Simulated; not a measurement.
**AlAs+ (quartet): one geometry, many settings at distance Al1–As2 = 4.859 Å**

What do other methods and options give for AlAs+ (quartet) at this geometry, and how long do they take?

Computed with an electronic-structure code, Gaussian basis. Level: the settings change from run to run.

16 further runs of the same task are left out: 2 for a known fault of the program, 13 that didn't finish, 1 set aside as unsound or not needed.

## 1. The system

The geometry derives from a PBE0/def2-TZVP stationary point (not a proven minimum). One bond is set to the value named and the two fragments are kept rigid. No spin-orbit coupling is included. The filled d shell of As may be among the frozen orbitals whatever the setting's name suggests; the logs give the count.

2 atoms, charge 1, spin multiplicity 4.

Atoms are counted from 1 here; the program's logs count them from 0.

No contacts short enough for the rule that draws bonds.

## 2. BCCD on UHF/6-31G

Contents of in.yaml:

```yaml
crystal:
  periodic: [false, false, false]
  atoms:
    - {symbol: Al, position_ang: [0.000000, 0.000000, 0.000000]}
    - {symbol: As, position_ang: [0.000000, 0.000000, 4.859000]}
basis:
  gaussian: {orbitals: 6-31G, fitting: {mean_field: def2-universal-jkfit}}
total_charge: 1
magnetization: {spin_polarized: true, initial_magnetization: 3}
correlation: {method: bccd, electrons: outside_noble_gas}
output: {forces: true}
```

Launch:

```sh
> dft run in.yaml --threads 1 --pin off --events-out ev --progress --plain --max-ram 2393MiB
```

Log:

```text
Functional definition: HF
  name "HF"
  cite "Fock, Z. Phys. 61, 126 (1930) doi:10.1007/BF01340294"
  parent pbe
  exchange = exact_x
  correlation = 0
394 factors; integrals over basis functions are off by at most 1.2e-2 eV
mean field evaluation 1: about -67361.7231 eV, gradient 7.8e0 eV
mean field evaluation 2: about -67362.1032 eV, gradient 4.0e0 eV
mean field evaluation 4: about -67362.1424 eV, gradient 1.9e-1 eV
mean field evaluation 8: about -67362.1029 eV, gradient 4.0e0 eV
mean field evaluation 16: about -67361.8776 eV, gradient 2.0e0 eV
mean field -67362.14329036 eV, -2475.5131062200 hartree, gradient 1.5e-6 eV, S^2 3.750359; 4 other end points of the search recorded, 0 dependent functions left out
19 core orbitals not correlated: weight in the atoms' cores, before any rotation towards them, 1.000 or more for the frozen orbitals, at most 0.000 for the correlated occupied ones
reference -67362.14329036 eV, -2475.5131062200 hartree; 5, 2 occupied and 18, 21 virtual orbitals, 394 factors
second order -1.00010618 eV of doubles, -0.00000000 eV of singles
cycle   1  -1.34202349 eV  change   -3.4e-1 eV  update   6.8e-2
cycle   2  -1.56105990 eV  change   -2.2e-1 eV  update   2.9e-2
cycle   3  -1.55369504 eV  change    7.4e-3 eV  update   2.2e-3
cycle   4  -1.55567257 eV  change   -2.0e-3 eV  update   7.7e-4
cycle   5  -1.55572407 eV  change   -5.1e-5 eV  update   3.7e-4
cycle   6  -1.55510607 eV  change    6.2e-4 eV  update   1.4e-4
cycle   7  -1.55528858 eV  change   -1.8e-4 eV  update   5.2e-5
cycle   8  -1.55534751 eV  change   -5.9e-5 eV  update   2.6e-5
cycle   9  -1.55529988 eV  change    4.8e-5 eV  update   1.5e-5
cycle  10  -1.55530905 eV  change   -9.2e-6 eV  update   6.2e-6
cycle  11  -1.55530752 eV  change    1.5e-6 eV  update   3.3e-6
cycle  12  -1.55530858 eV  change   -1.1e-6 eV  update   1.7e-6
cycle  13  -1.55530805 eV  change    5.3e-7 eV  update   8.1e-7
cycle  14  -1.55530803 eV  change    1.3e-8 eV  update   2.4e-7
the calculation of the forces begins
Total energy: -67363.69859839 eV, -2475.5702627360 hartree
Atom 0 at     0.000000     0.000000     0.000000 Å, force     0.000000    -0.000000     0.056975 eV/Å
Atom 1 at     0.000000     0.000000     4.859000 Å, force    -0.000000     0.000000    -0.056975 eV/Å
Dipole moment:     0.000000     0.000000    -3.321314 e Å
```

Wall time 1.1 s (1 thread of Arm Neoverse V2, shared host).

From the report: ⟨S²⟩ of the determinant 3.750 (pure quartet: 3.75); correlation -1.5553 eV; largest double amplitude 0.12.

## 3. MP2 on ROHF/aug-cc-pVDZ

Contents of in.yaml:

```yaml
crystal:
  periodic: [false, false, false]
  atoms:
    - {symbol: Al, position_ang: [0.000000, 0.000000, 0.000000]}
    - {symbol: As, position_ang: [0.000000, 0.000000, 4.859000]}
basis:
  gaussian: {orbitals: aug-cc-pVDZ}
total_charge: 1
magnetization: {spin_polarized: false, initial_magnetization: 3}
correlation: {method: mp2, electrons: valence}
```

Same command.

Log:

```text
Functional definition: HF
  name "HF"
  cite "Fock, Z. Phys. 61, 126 (1930) doi:10.1007/BF01340294"
  parent pbe
  exchange = exact_x
  correlation = 0
699 factors; integrals over basis functions are off by at most 2.8e-4 eV
mean field evaluation 1: about -67370.7548 eV, gradient 7.1e0 eV
mean field evaluation 2: about -67370.7549 eV, gradient 7.1e0 eV
mean field evaluation 4: about -67370.9960 eV, gradient 5.5e-1 eV
mean field evaluation 8: about -67371.0007 eV, gradient 5.3e-5 eV
mean field -67371.00074645 eV, -2475.8386117276 hartree, gradient 9.8e-7 eV, S^2 3.750000; 0 other end points of the search recorded, 0 dependent functions left out
mean field evaluation 16: about -67371.0190 eV, gradient 4.9e-1 eV
mean field evaluation 32: about -67369.4316 eV, gradient 5.8e0 eV
14 core orbitals not correlated: weight in the atoms' cores, before any rotation towards them, 1.000 or more for the frozen orbitals, at most 0.000 for the correlated occupied ones
reference -67371.00074645 eV, -2475.8386117276 hartree; 10, 7 occupied and 39, 42 virtual orbitals, 699 factors
second order -2.74090224 eV of doubles, -0.01816243 eV of singles
Total energy: -67373.75981112 eV, -2475.9400054839 hartree
```

It took 1.6 s on 1 thread of Arm Neoverse V2, shared host.

## 4. FCI/STO-3G

Contents of in.yaml:

```yaml
crystal:
  periodic: [false, false, false]
  atoms:
    - {symbol: Al, position_ang: [0.000000, 0.000000, 0.000000]}
    - {symbol: As, position_ang: [0.000000, 0.000000, 4.859000]}
basis:
  gaussian: {orbitals: STO-3G}
total_charge: 1
magnetization: {spin_polarized: false, initial_magnetization: 3}
hamiltonian: {pseudopotentials: {relativity: scalar}}
correlation: {method: fci, electrons: valence}
scf: {lower_state_search: full}
```

The command is unchanged.

Log:

```text
Functional definition: HF
  name "HF"
  cite "Fock, Z. Phys. 61, 126 (1930) doi:10.1007/BF01340294"
  parent pbe
  exchange = exact_x
  correlation = 0
317 factors; integrals over basis functions are off by at most 3.8e-8 eV
mean field evaluation 1: about -67147.0247 eV, gradient 3.3e0 eV
mean field evaluation 2: about -67147.0247 eV, gradient 3.3e0 eV
mean field evaluation 4: about -67147.0580 eV, gradient 1.3e-1 eV
mean field evaluation 8: about -67129.8993 eV, gradient 3.2e0 eV
mean field evaluation 16: about -67120.7923 eV, gradient 2.5e0 eV
mean field evaluation 32: about -67147.0584 eV, gradient 5.0e-7 eV
mean field evaluation 64: about -67129.4663 eV, gradient 1.1e1 eV
mean field -67147.05846205 eV, -2467.6088845696 hartree, gradient 2.7e-6 eV, S^2 3.750000; 7 other end points of the search recorded, 0 dependent functions left out
mean field evaluation 96: about -67147.0585 eV, gradient 4.4e-4 eV
14 core orbitals not correlated: weight in the atoms' cores, before any rotation towards them, 1.000 or more for the frozen orbitals, at most 0.000 for the correlated occupied ones
reference -67147.05846205 eV, -2467.6088845696 hartree; 10, 7 occupied and 3, 6 virtual orbitals, 317 factors
state -67148.10647231 eV, -2467.6473982359 hartree
Total energy: -67148.10647231 eV, -2467.6473982359 hartree
Relativity: scalar
```

Run time: 1 s. Hardware: 1 thread of Arm Neoverse V2, shared host.

From the report: 122,904 determinants, symmetry A2.

## 5. CCSD(T) on UHF/def2-mTZVP

Contents of in.yaml:

```yaml
crystal:
  periodic: [false, false, false]
  atoms:
    - {symbol: Al, position_ang: [0.000000, 0.000000, 0.000000]}
    - {symbol: As, position_ang: [0.000000, 0.000000, 4.859000]}
basis:
  gaussian: {orbitals: def2-mTZVP}
total_charge: 1
magnetization: {spin_polarized: true, initial_magnetization: 3}
correlation: {method: ccsd_t, electrons: outside_noble_gas}
scf: {lower_state_search: off}
```

Same command.

Log:

```text
Functional definition: HF
  name "HF"
  cite "Fock, Z. Phys. 61, 126 (1930) doi:10.1007/BF01340294"
  parent pbe
  exchange = exact_x
  correlation = 0
these checks for a lower state are left out or cut short: stability, starts, cluster_reference, orbital_swaps, neighbouring_geometries, increment
565 factors; integrals over basis functions are off by at most 2.6e-4 eV
mean field evaluation 1: about -67371.2354 eV, gradient 8.7e0 eV
mean field evaluation 2: about -67371.2366 eV, gradient 8.7e0 eV
mean field evaluation 4: about -67371.6734 eV, gradient 7.2e-1 eV
mean field evaluation 8: about -67371.6819 eV, gradient 1.6e-3 eV
mean field -67371.68189979 eV, -2475.8636436511 hartree, gradient 2.6e-6 eV, S^2 3.750938; 0 other end points of the search recorded, 0 dependent functions left out
19 core orbitals not correlated: weight in the atoms' cores, before any rotation towards them, 1.000 or more for the frozen orbitals, at most 0.000 for the correlated occupied ones
reference -67371.68189979 eV, -2475.8636436511 hartree; 5, 2 occupied and 34, 37 virtual orbitals, 565 factors
second order -2.26213353 eV of doubles, -0.00000000 eV of singles
cycle   1  -2.77294820 eV  change   -5.1e-1 eV  update   6.8e-2
cycle   2  -3.00129598 eV  change   -2.3e-1 eV  update   2.7e-2
cycle   3  -3.00649180 eV  change   -5.2e-3 eV  update   4.4e-3
cycle   4  -3.00751196 eV  change   -1.0e-3 eV  update   6.4e-4
cycle   5  -3.00736422 eV  change    1.5e-4 eV  update   2.7e-4
cycle   6  -3.00714049 eV  change    2.2e-4 eV  update   1.2e-4
cycle   7  -3.00722544 eV  change   -8.5e-5 eV  update   4.3e-5
cycle   8  -3.00725651 eV  change   -3.1e-5 eV  update   1.7e-5
cycle   9  -3.00723760 eV  change    1.9e-5 eV  update   7.2e-6
cycle  10  -3.00724068 eV  change   -3.1e-6 eV  update   3.9e-6
perturbative correction -0.02948915 eV, -0.0010837064 hartree
Total energy: -67374.71862962 eV, -2475.9752414141 hartree
Checks for a lower state left out: stability, starts, cluster_reference, orbital_swaps, neighbouring_geometries, increment
```

Run time: 0.72 s. Hardware: 1 thread of Arm Neoverse V2, shared host.

From the report: ⟨S²⟩ of the determinant 3.751 (pure quartet: 3.75); correlation -3.0367 eV; T1 0.006; largest double amplitude 0.11.

## 6. MRCISD+Q(5,4)/cc-pVDZ

Contents of in.yaml:

```yaml
crystal:
  periodic: [false, false, false]
  atoms:
    - {symbol: Al, position_ang: [0.000000, 0.000000, 0.000000]}
    - {symbol: As, position_ang: [0.000000, 0.000000, 4.859000]}
basis:
  gaussian: {orbitals: cc-pVDZ}
total_charge: 1
magnetization: {spin_polarized: false, initial_magnetization: 3}
correlation: {method: fic_mrcisd_q, electrons: outside_noble_gas, active_space: {window: {electrons: 5, orbitals: 4}}}
```

Same command.

Log:

```text
Functional definition: HF
  name "HF"
  cite "Fock, Z. Phys. 61, 126 (1930) doi:10.1007/BF01340294"
  parent pbe
  exchange = exact_x
  correlation = 0
511 factors; integrals over basis functions are off by at most 1.9e-4 eV
mean field evaluation 1: about -67370.7105 eV, gradient 6.8e0 eV
mean field evaluation 2: about -67370.7121 eV, gradient 6.8e0 eV
mean field evaluation 4: about -67370.9284 eV, gradient 7.6e-1 eV
mean field evaluation 8: about -67370.9430 eV, gradient 6.1e-3 eV
mean field -67370.94301465 eV, -2475.8364901232 hartree, gradient 1.4e-6 eV, S^2 3.750000; 0 other end points of the search recorded, 0 dependent functions left out
reference -67370.94301465 eV, -2475.8364901232 hartree; 24, 21 occupied and 21, 24 virtual orbitals, 511 factors
state -67370.94301465 eV, -2475.8364901232 hartree
contracted CI cycle   1: correlation 0.00000000 eV, 0.0000000000 hartree, residual 9.92e0 eV
contracted CI cycle   2: correlation -2.66022460 eV, -0.0977614508 hartree, residual 1.71e0 eV
contracted CI cycle   3: correlation -2.78433717 eV, -0.1023225037 hartree, residual 6.31e-1 eV
contracted CI cycle   4: correlation -2.79556783 eV, -0.1027352229 hartree, residual 1.32e-1 eV
contracted CI cycle   5: correlation -2.79608465 eV, -0.1027542156 hartree, residual 2.69e-2 eV
contracted CI cycle   6: correlation -2.79610384 eV, -0.1027549207 hartree, residual 6.05e-3 eV
contracted CI cycle   7: correlation -2.79610490 eV, -0.1027549599 hartree, residual 2.27e-3 eV
contracted CI cycle   8: correlation -2.79610504 eV, -0.1027549650 hartree, residual 4.48e-4 eV
state -67370.94301465 eV, -2475.8364901232 hartree; corrected -67374.00508239 eV, -2475.9490190370 hartree
WARN: 1 active orbitals are nearly empty or full. The corrections depend on them more than the energy does, and are more stable in an active space without them
Total energy: -67374.00508239 eV, -2475.9490190370 hartree
```

Run time: 1.1 s. Hardware: 1 thread of Arm Neoverse V2, shared host.

From the report: 2 determinants; active occupations 2.00, 1.00, 1.00, 1.00. The report marks this result as in doubt.

## 7. CCSDT on ROHF/STO-3G

Contents of in.yaml:

```yaml
crystal:
  periodic: [false, false, false]
  atoms:
    - {symbol: Al, position_ang: [0.000000, 0.000000, 0.000000]}
    - {symbol: As, position_ang: [0.000000, 0.000000, 4.859000]}
basis:
  gaussian: {orbitals: STO-3G}
total_charge: 1
magnetization: {spin_polarized: false, initial_magnetization: 3}
correlation: {method: ccsdt, electrons: all, diis_vectors: 4}
accuracy: high
output: {forces: true}
```

Launched as before.

Log:

```text
Functional definition: HF
  name "HF"
  cite "Fock, Z. Phys. 61, 126 (1930) doi:10.1007/BF01340294"
  parent pbe
  exchange = exact_x
  correlation = 0
320 factors; integrals over basis functions are off by at most 4.2e-9 eV
mean field evaluation 1: about -66617.3575 eV, gradient 3.3e0 eV
mean field evaluation 2: about -66617.3701 eV, gradient 3.3e0 eV
mean field evaluation 4: about -66617.4039 eV, gradient 1.4e-1 eV
mean field evaluation 8: about -66617.4044 eV, gradient 3.3e-9 eV
mean field -66617.40442324 eV, -2448.1444576556 hartree, gradient 3.3e-9 eV, S^2 3.750000; 0 other end points of the search recorded, 0 dependent functions left out
mean field evaluation 16: about -66617.4007 eV, gradient 3.7e-1 eV
reference -66617.40442324 eV, -2448.1444576556 hartree; 24, 21 occupied and 3, 6 virtual orbitals, 320 factors
second order -0.78759794 eV of doubles, -0.00001927 eV of singles
cycle   1  -1.04462865 eV  change   -2.6e-1 eV  update   5.8e-2
cycle   2  -1.23860519 eV  change   -1.9e-1 eV  update   2.4e-2
cycle   3  -1.23254855 eV  change    6.1e-3 eV  update   1.4e-3
cycle   4  -1.23177384 eV  change    7.7e-4 eV  update   1.6e-4
cycle   5  -1.23206160 eV  change   -2.9e-4 eV  update   3.7e-5
cycle   6  -1.23195714 eV  change    1.0e-4 eV  update   1.5e-5
cycle   7  -1.23196009 eV  change   -2.9e-6 eV  update   4.1e-6
cycle   8  -1.23195876 eV  change    1.3e-6 eV  update   3.6e-6
cycle   9  -1.23195943 eV  change   -6.6e-7 eV  update   2.9e-6
cycle  10  -1.23195934 eV  change    8.2e-8 eV  update   7.3e-6
cycle  11  -1.23195932 eV  change    2.5e-8 eV  update   6.6e-6
cycle  12  -1.23195921 eV  change    1.1e-7 eV  update   3.2e-6
cycle  13  -1.23195923 eV  change   -2.6e-8 eV  update   1.8e-6
cycle  14  -1.23195923 eV  change    1.2e-9 eV  update   4.6e-7
cycle  15  -1.23195925 eV  change   -1.9e-8 eV  update   1.1e-7
cycle  16  -1.23195923 eV  change    2.2e-8 eV  update   1.5e-7
cycle  17  -1.23195918 eV  change    4.5e-8 eV  update   9.2e-8
cycle  18  -1.23195916 eV  change    2.5e-8 eV  update   1.1e-7
cycle  19  -1.23195914 eV  change    1.3e-8 eV  update   1.7e-7
cycle  20  -1.23195915 eV  change   -3.6e-9 eV  update   1.2e-8
cycle  21  -1.23195915 eV  change   -4.3e-9 eV  update   3.0e-8
cycle  22  -1.23195915 eV  change  -5.8e-10 eV  update   2.8e-8
cycle  23  -1.23195915 eV  change  -3.2e-10 eV  update   3.7e-8
cycle  24  -1.23195915 eV  change   1.0e-10 eV  update   1.0e-7
cycle  25  -1.23195915 eV  change   1.3e-10 eV  update   8.5e-8
cycle  26  -1.23195915 eV  change   4.5e-11 eV  update   7.2e-8
cycle  27  -1.23195915 eV  change   3.6e-11 eV  update   8.0e-8
cycle  28  -1.23195915 eV  change  -1.4e-11 eV  update   3.6e-8
cycle  29  -1.23195915 eV  change  -7.9e-12 eV  update   3.3e-8
cycle  30  -1.23195915 eV  change  -6.8e-12 eV  update   1.9e-8
cycle  31  -1.23195915 eV  change  -6.0e-12 eV  update   1.1e-8
cycle  32  -1.23195915 eV  change  -2.0e-12 eV  update   8.4e-9
cycle  33  -1.23195915 eV  change  -5.7e-13 eV  update   5.9e-9
cycle  34  -1.23195915 eV  change   4.2e-13 eV  update   4.6e-9
the calculation of the forces begins
Total energy: -66618.63638240 eV, -2448.1897313195 hartree
Atom 0 at     0.000000     0.000000     0.000000 Å, force    -0.000000    -0.000000     0.021903 eV/Å
Atom 1 at     0.000000     0.000000     4.859000 Å, force     0.000000     0.000000    -0.021903 eV/Å
Dipole moment:     0.000000    -0.000000    -3.421637 e Å
```

Wall time 47 s (1 thread of Arm Neoverse V2, shared host); peak memory 0.64 GiB.

From the report: correlation -1.2320 eV; T1 0.001; largest double amplitude 0.13.

## 8. All runs side by side

Where basis and cores are those of an earlier FCI/cc-pVDZ run (-67373.9248 eV), and the state is the same kind, the miss against it is given. † marks a result that the program doubts.

```tsv
level	correlated	functions	energy (eV)	from FCI (meV)	time
BCCD on UHF/6-31G	outside noble gas	42	-67363.6986		1.1 s
MP2 on ROHF/aug-cc-pVDZ	valence	63	-67373.7598		1.6 s
FCI/STO-3G (relativity set)	valence	27	-67148.1065		1 s
CCSD(T) on UHF/def2-mTZVP	outside noble gas	58	-67374.7186		0.72 s
MRCISD+Q(5,4)/cc-pVDZ †	outside noble gas	45	-67374.0051	-80.3	1.1 s
CCSDT on ROHF/STO-3G	all	27	-66618.6364		47 s
```

## 9. Outcome

| quantity | value |
| --- | --- |
| runs | 6 |
| quickest | CCSD(T) on UHF/def2-mTZVP, 0.72 s |
| slowest | CCSDT on ROHF/STO-3G, 47 s |

**Reading.** Total energies in different bases, with other cores or another treatment of relativity can't be set against each other. CCSDT on ROHF/STO-3G took 65 times as long as CCSD(T) on UHF/def2-mTZVP; the jobs differ in more than the method.
